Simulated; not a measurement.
# Fe (P6_3/mmc): which magnetic order lies lowest, part 2 of 3

Which of a few magnetic orders of Fe (P6_3/mmc) is lowest at one geometry? The run doesn't test whether this is the element's stable form.

DFT PBE, scalar-relativistic, plane waves, PAW. The steps go on from the part before.

## 6. Antiferromagnetic, propagation vector (0, 1/2, 0)

This is Fe in the hcp structure; at room conditions it is bcc.

Input file input.yaml:

```yaml
crystal:
  lattice:
    - [-2.4610419413, 0.0, 0.0]
    - [0.0, 0.0, -3.8874735097]
    - [1.0e-10, -4.262649682, 0.0]
  atoms:
    - { symbol: Fe, position: [0.0, -0.25, -0.3333333333], spin: 2.5 }
    - { symbol: Fe, position: [-0.5, -0.75, -0.1666666667], spin: -2.5 }
    - { symbol: Fe, position: [0.5, -0.25, 0.1666666667], spin: -2.5 }
    - { symbol: Fe, position: [0.0, -0.75, 0.3333333333], spin: 2.5 }
basis:
  ecutwfc: 420
  ecutrho_ratio: 4
kpoints:
  mp_grid: { grid: [14, 10, 8] }
hamiltonian:
  xc: pbe
scf:
  occupations: { method: gaussian, width: 0.05 }
  lower_state_search: "off"
output:
  forces: true
  stress: true
  eigenvalues: true
  populations: true
magnetization:
  spin_polarized: true
```

Command:

```sh
dft run input.yaml --threads 1 --pin off --max-ram 2560MiB --backend cpu --events-out ev --progress --plain --runs-dir out
```

What it wrote:

```text
Warning: RAYON_NUM_THREADS=1 ignored (pool sized by the plan → 1); use --threads N
Engine: dft, x86_64-unknown-linux-gnu
Pseudopotentials: kind: paw
Pseudopotential: Fe, paw, valence charge 16, recommended cutoff 420 eV (normal), Fe.paw
Functional definition: PBE
  parameter kappa = 0.804
  parameter beta = 0.06672455060314922
  exchange = pbe_x(kappa = kappa, mu = beta*pi^2/3)
  correlation = pbe_c(beta = beta)
Crystal: 4 atoms, lattice volume = 40.782 Å³
Basis set: ecut = 420 eV, 807 PW (Γ), exchange–correlation on 36×54×60 points (8 copies of the dense FFT grid, shifted against one another)
Bands: 45, of which v1, the nominal top of the filled ones, is band 32 counted from 1 (31 counted from 0)
Symmetry: 8 space group operations
Space group: Pmma (ITA 51), of the structure as read, at distance tolerance 3.4e-5 Å
Magnetic group: BNS 51.301 (UNI 399), of the structure as read, at distance tolerance 3.4e-5 Å
k-points: 240 of 1120
Non-local potential: Fe, projectors of the file, l = 0: 3, l = 1: 2, l = 2: 3, l = 3: 1
PAW form: soft (Blöchl's): semilocal exchange-correlation on the pseudo side does not see the compensation charge
PAW one-centre angular grid: Fe, 590 points (default); XC on 64 Gauss nodes
Initial density: superposition of atomic densities (chi_scale 0.1, normalization cell)
Starting moments: Σ|m| = 10 μB on 4 of 4 sites
Starting magnetic order: antiferromagnet; a translation exchanges its spin sublattices: spin-degenerate at every k-point
Initial wavefunctions: pseudopotential atomic-orbital guess
Functional: x = pbe(κ = 0.804, μ = 0.2195149727645171), c = pbe(β = 0.06672455060314922)
SCF iter   1: F=—  HF=-17921.671920 eV  |F-HF|=—  |Δ(HF+E_count)|=         —  Δρ=9.85e-2 (↑9.85e-2 ↓9.85e-2)  dr2=3.24e0  dr2_m=2.41e0  M=0.000 μB ∫|m|=6.851 μB  β_m=0.30  ethr=3.10e-3  ⟨swp⟩=5.2  Hψ=36040  notcnv=0  defer=94
preconditioner: auto → Kerker (q_TF=auto, 2.941 Å⁻¹)  [metal: Δε(μ)=0.002 eV  Ē_g=8.817 eV  σ=0.050 eV  W_gap=0.02  n_scr=10 (ndim 8)  ℏωp=32.9 eV  f_vac=0.000  D(μ)=4.93/eV (n_scr^D=68)]
spin=Collinear: Kerker preconditioning applied to the charge; magnetization (m = ρ↑ − ρ↓) channel mixes plain (no charge-response kernel on spin).
SCF iter   2: F=—  HF=-17921.395823 eV  |F-HF|=—  |Δ(HF+E_count)|=   2.76e-1  Δρ=6.51e-2 (↑6.51e-2 ↓6.51e-2)  dr2=6.44e-1  dr2_m=1.36e0  M=0.000 μB ∫|m|=6.704 μB  β_m=0.30  ethr=3.10e-3  ⟨swp⟩=3.1  Hψ=17479  notcnv=0  defer=1306
SCF iter   3: F=—  HF=-17921.357854 eV  |F-HF|=—  |Δ(HF+E_count)|=   3.80e-2  Δρ=4.79e-2 (↑4.79e-2 ↓4.79e-2)  dr2=3.64e-2  dr2_m=8.43e-1  M=0.000 μB ∫|m|=6.534 μB  β_m=0.30  ethr=1.01e-3  ⟨swp⟩=2.1  Hψ=14704  notcnv=0  defer=1306
SCF iter   4: F=—  HF=-17921.442294 eV  |F-HF|=—  |Δ(HF+E_count)|=   8.44e-2  Δρ=4.07e-2 (↑4.07e-2 ↓4.07e-2)  dr2=5.59e-3  dr2_m=6.17e-1  M=0.000 μB ∫|m|=6.318 μB  β_m=0.30  ethr=5.69e-5  ⟨swp⟩=3.0  Hψ=22282  notcnv=0  defer=1310
SCF iter   5: F=—  HF=-17921.520229 eV  |F-HF|=—  |Δ(HF+E_count)|=   7.79e-2  Δρ=3.50e-2 (↑3.50e-2 ↓3.50e-2)  dr2=5.64e-3  dr2_m=4.55e-1  M=0.000 μB ∫|m|=6.133 μB  β_m=0.30  ethr=8.73e-6  ⟨swp⟩=2.1  Hψ=18966  notcnv=0  defer=1317
SCF iter   6: F=—  HF=-17921.565151 eV  |F-HF|=—  |Δ(HF+E_count)|=   4.49e-2  Δρ=3.03e-2 (↑3.03e-2 ↓3.03e-2)  dr2=1.39e-4  dr2_m=3.43e-1  M=0.000 μB ∫|m|=5.964 μB  β_m=0.30  ethr=8.73e-6  ⟨swp⟩=2.0  Hψ=16719  notcnv=0  defer=1318
SCF iter   7: F=—  HF=-17921.600356 eV  |F-HF|=—  |Δ(HF+E_count)|=   3.52e-2  Δρ=2.65e-2 (↑2.65e-2 ↓2.65e-2)  dr2=3.15e-4  dr2_m=2.63e-1  M=0.000 μB ∫|m|=5.810 μB  β_m=0.30  ethr=2.17e-7  ⟨swp⟩=2.9  Hψ=19736  notcnv=0  defer=1318
SCF iter   8: F=—  HF=-17921.626893 eV  |F-HF|=—  |Δ(HF+E_count)|=   2.65e-2  Δρ=2.32e-2 (↑2.32e-2 ↓2.32e-2)  dr2=7.80e-4  dr2_m=2.01e-1  M=0.000 μB ∫|m|=5.675 μB  β_m=0.30  ethr=2.17e-7  ⟨swp⟩=3.0  Hψ=20933  notcnv=0  defer=1318
SCF iter   9: F=—  HF=-17921.644554 eV  |F-HF|=—  |Δ(HF+E_count)|=   1.77e-2  Δρ=2.05e-2 (↑2.05e-2 ↓2.05e-2)  dr2=4.63e-4  dr2_m=1.56e-1  M=0.000 μB ∫|m|=5.550 μB  β_m=0.30  ethr=2.17e-7  ⟨swp⟩=2.8  Hψ=19545  notcnv=0  defer=1318
SCF iter  10: F=—  HF=-17921.658621 eV  |F-HF|=—  |Δ(HF+E_count)|=   1.41e-2  Δρ=1.81e-2 (↑1.81e-2 ↓1.81e-2)  dr2=5.04e-4  dr2_m=1.23e-1  M=0.000 μB ∫|m|=5.439 μB  β_m=0.30  ethr=2.17e-7  ⟨swp⟩=2.5  Hψ=18171  notcnv=0  defer=1316
[... 1 line left out ...]
spin-set hold released at iteration 10 (site moments contracting): the magnetisation degrees of freedom join the quasi-Newton model from the next iteration; the mixer history was flushed
SCF iter  11: F=—  HF=-17921.669403 eV  |F-HF|=—  |Δ(HF+E_count)|=   1.08e-2  Δρ=1.61e-2 (↑1.61e-2 ↓1.61e-2)  dr2=3.13e-4  dr2_m=9.67e-2  M=0.000 μB ∫|m|=5.338 μB  β_m=0.28  ethr=2.17e-7  ⟨swp⟩=2.4  Hψ=17711  notcnv=0  defer=1316
SCF iter  12: F=—  HF=-17921.696291 eV  |F-HF|=—  |Δ(HF+E_count)|=   2.69e-2  Δρ=9.90e-3 (↑9.90e-3 ↓9.90e-3)  dr2=1.59e-4  dr2_m=3.65e-2  M=0.000 μB ∫|m|=4.982 μB  β_m=0.73  ethr=2.17e-7  ⟨swp⟩=2.9  Hψ=22450  notcnv=0  defer=1316
SCF iter  13: F=—  HF=-17921.715416 eV  |F-HF|=—  |Δ(HF+E_count)|=   1.91e-2  Δρ=1.65e-3 (↑1.65e-3 ↓1.65e-3)  dr2=2.97e-4  dr2_m=9.05e-4  M=0.000 μB ∫|m|=4.358 μB  β_m=0.87  ethr=2.17e-7  ⟨swp⟩=3.1  Hψ=23744  notcnv=0  defer=1326
SCF iter  14: F=—  HF=-17921.717098 eV  |F-HF|=—  |Δ(HF+E_count)|=   1.68e-3  Δρ=1.32e-3 (↑1.32e-3 ↓1.32e-3)  dr2=1.21e-3  dr2_m=1.39e-4  M=0.000 μB ∫|m|=4.195 μB  β_m=0.68  ethr=2.17e-7  ⟨swp⟩=2.7  Hψ=21858  notcnv=0  defer=1332
SCF iter  15: F=—  HF=-17921.716866 eV  |F-HF|=—  |Δ(HF+E_count)|=   2.32e-4  Δρ=2.57e-4 (↑2.57e-4 ↓2.57e-4)  dr2=1.62e-6  dr2_m=2.33e-5  M=0.000 μB ∫|m|=4.145 μB  β_m=0.84  ethr=2.17e-7  ⟨swp⟩=2.6  Hψ=19514  notcnv=0  defer=1328
SCF iter  16: F=—  HF=-17921.716919 eV  |F-HF|=—  |Δ(HF+E_count)|=   5.26e-5  Δρ=1.09e-4 (↑1.09e-4 ↓1.09e-4)  dr2=7.09e-6  dr2_m=1.62e-6  M=0.000 μB ∫|m|=4.127 μB  β_m=0.92  ethr=2.53e-9  ⟨swp⟩=3.0  Hψ=19947  notcnv=0  defer=1330
SCF iter  17: F=—  HF=-17921.716920 eV  |F-HF|=—  |Δ(HF+E_count)|=   1.40e-6  Δρ=2.25e-5 (↑2.25e-5 ↓2.25e-5)  dr2=8.52e-8  dr2_m=1.12e-7  M=0.000 μB ∫|m|=4.130 μB  β_m=0.89  ethr=1.56e-10  ⟨swp⟩=8.3  Hψ=59192  notcnv=0
iter 18 did not close the SCF: its close was put off for a magnetic moment that had not settled (scf_convergence_deferred on its scf_iter line)
SCF iter  18: F=-17921.716920 eV  HF=-17921.716920 eV  |F-HF|=4.86e-8  |Δ(HF+E_count)|=   1.46e-7  Δρ=1.26e-5 (↑1.26e-5 ↓1.26e-5)  dr2=9.10e-8  dr2_m=2.08e-8  M=0.000 μB ∫|m|=4.131 μB  β_m=0.95  ethr=1.33e-10  ⟨swp⟩=4.4  Hψ=34826  notcnv=0
SCF iter  19: F=-17921.716920 eV  HF=-17921.716920 eV  |F-HF|=1.10e-9  |Δ(HF+E_count)|=   1.12e-8  Δρ=1.36e-6 (↑1.36e-6 ↓1.36e-6)  dr2=4.33e-10  dr2_m=3.31e-10  M=0.000 μB ∫|m|=4.131 μB  ethr=1.33e-10  ⟨swp⟩=3.1  Hψ=34943  notcnv=0
SCF 1 converged in 19 iterations: F = -17921.716920 eV  dr2 = 4.33e-10
SCF converged after 19 iterations
Magnetization: 0.0000 μB (32.0000 up, 32.0000 down)
Absolute magnetization: 4.1313 μB (∫|ρ↑−ρ↓|, with the PAW one-centre terms)
Spin contamination: 1.2009 ħ² per cell (⟨S²⟩ above its minimum at these occupations)
Per-site moments (μB) at R_I (Å): [(0.9992395832397697, 0.9931764579366539), (-0.9992395832397698, 0.9931764579366539), (-0.9992395832397695, 0.9931764579366539), (0.99923958323977, 0.9931764579366539)]
Free energy (F): -17921.716920 eV
Harris-Foulkes:  -17921.716920 eV  (|F-HF|=1.10e-9)
Internal energy: -17921.711353 eV  (E = F + TS)
E sigma→0 (E₀):  -17921.714137 eV
Entropy (-TS):   -0.005567 eV (-1.392 meV/atom)
Fermi energy:    21.212731 eV
--- Per-component energies (eV) ---
  E_band       = -705.415201
  E_kinetic    = 1419.981665
  E_local      = -7706.798946  (includes V_loc(G=0)·N_el)
  E_nonlocal   = 855.092801
  E_hartree    = 3261.631587
  E_xc         = -478.101932
  E_vxc        = -616.141068  (∫ρ·V_xc dr)
  E_paw        = -5455.192026  (= ΣΔE_a)
  E_vpaw       = -1180.816145  (= ΣTr[D̂ρ^β])
  E_aug_tail   = 0.003680  (compensation charges beyond the density's cutoff)
  E_ewald      = -9818.328184
  E_smearing   = -0.005567  (= −TS)
  E_closure    = 0.000000  (closes the sum)
  Σ components = -17921.716920   (vs F -17921.716920, Δ=0.00e0)
--- Forces (eV/Å), atoms counted from 1 ---
  atom   1  Fe    -0.00000000     0.19582114     0.00000000
  atom   2  Fe     0.00000000    -0.19582114     0.00000000
  atom   3  Fe    -0.00000000     0.19582114     0.00000000
  atom   4  Fe     0.00000000    -0.19582114     0.00000000
  max |Σ_I F_I| component: 0.00e0 eV/Å
--- Stress (GPa, compression-positive) ---
        0.528679      -0.000000       0.000000
       -0.000000       9.052372       0.000000
        0.000000       0.000000       8.931235
  P = ⅓ Tr σ = 6.1708 GPa (61.708 kbar)
--- Band table (eV; the first three rows and the last of 480) ---
  k-point 0 ↑: bands = ["-66.6124", "-66.5619", "-65.4577", "-65.4163", "-32.8013", "-32.7408", "-32.6365", "-32.5613", "-32.5064", "-32.4636", "-31.6014", "-31.5251", "-31.4202", "-31.3948", "-31.3631", "-31.3420", "12.0421", "16.0654", "16.5083", "16.5874", "16.8885", "18.8500", "19.0130", "19.3146", "19.4454", "19.5101", "19.6782", "19.7688", "19.9360", "20.0722", "20.0728", "20.3012", "21.5384", "21.9143", "22.0055", "22.0811", "22.3318", "22.4460", "23.8418", "25.9076", "29.8589", "32.2957", "32.9384", "35.3741", "36.5432"]
[... 3 lines left out ...]
--- Löwdin populations: 4 sites ---
  site symbol       q [e]    m [muB]
     0     Fe     15.8095     1.0247
     1     Fe     15.8095    -1.0247
     2     Fe     15.8095    -1.0247
     3     Fe     15.8095     1.0247
  spilling = 0.011909 (of n_electrons = 64.000000)
```

Wall time 54 s (1 thread of Intel Xeon at 2.70GHz, shared host); peak memory 0.73 GiB.

This gives: volume 10.195 Å³/atom, pressure 6.17 GPa, no gap, moments in the atoms' spheres Fe 1.00, -1.00 μB.

In this order, neighbours among magnetic atoms: 4 of 12 parallel, 6 of 6 parallel (shell by shell, nearest first).

## 7. No spin polarisation

Input file input.yaml:

```yaml
crystal:
  lattice:
    - [2.4610419413, 0.0, 0.0]
    - [-1.2305209707, 2.131324841, 0.0]
    - [0.0, 0.0, 3.8874735097]
  atoms:
    - { symbol: Fe, position: [0.3333333333, 0.6666666667, 0.25] }
    - { symbol: Fe, position: [0.6666666667, 0.3333333333, 0.75] }
basis:
  ecutwfc: 420
  ecutrho_ratio: 4
kpoints:
  mp_grid: { grid: [20, 20, 12] }
hamiltonian:
  xc: pbe
scf:
  occupations: { method: gaussian, width: 0.05 }
output:
  forces: true
  stress: true
  eigenvalues: true
```

Command:

```sh
dft run input.yaml --threads 1 --pin off --max-ram 2560MiB --backend cpu --events-out ev --progress --plain --runs-dir out
```

What it wrote, cut to the lines that bear on the results:

```text
Warning: RAYON_NUM_THREADS=1 ignored (pool sized by the plan → 1); use --threads N
[...]
[... 3 set-up lines as earlier in the session ...]
[...]
Crystal: 2 atoms, lattice volume = 20.391 Å³
Basis set: ecut = 420 eV, 391 PW (Γ), exchange–correlation on 36×36×54 points (8 copies of the dense FFT grid, shifted against one another)
[...]
--- Stress (GPa, compression-positive) ---
        0.001856      -0.000000       0.000000
       -0.000000       0.001856       0.000000
        0.000000       0.000000      -0.000461
  P = ⅓ Tr σ = 0.0011 GPa (0.011 kbar)
--- Band table (eV; the first three rows and the last of 308) ---
  k-point 0: bands = ["-66.1683", "-66.0327", "-32.5099", "-31.9655", "-31.9655", "-31.8673", "-31.8673", "-31.8518", "12.0398", "16.0913", "19.4144", "19.4144", "19.5545", "19.8863", "19.8863", "20.2290", "20.2290", "21.5321", "21.8063", "21.8063"]
[...]
```

It took 5.5 s on 1 thread of Intel Xeon at 2.70GHz, shared host; peak memory 0.41 GiB.

Read off: volume 10.195 Å³/atom, pressure 0.00 GPa, a metal on this mesh.

## 8. Comparison

Orders of one name are numbered as they were run above.

```csv
order,above the lowest (meV/atom),largest moment (μB),pressure (GPa),gap on the mesh (eV),order kept
ferromagnetic,22.5,0.00,0.0,0.00,no
"antiferromagnetic, in the cell as typed",22.5,0.00,0.0,0.00,no
"antiferromagnetic, propagation vector (0, 0, 1/2)",22.5,0.00,0.0,0.00,no
"antiferromagnetic, propagation vector (0, 1/2, 0)",0.0,1.00,6.2,0.00,yes
no spin polarisation,22.5,0.00,0.0,0.00,yes
```

The first row is the run of the earlier session that started with parallel moments (-4480.4075 eV/atom). A larger cell is measured against the parallel state in that same cell where that was run, so that mesh errors cancel.

The work goes on in this order: antiferromagnetic, propagation vector (0, 1/2, 0), the lowest.

[end of part 2 of 3]
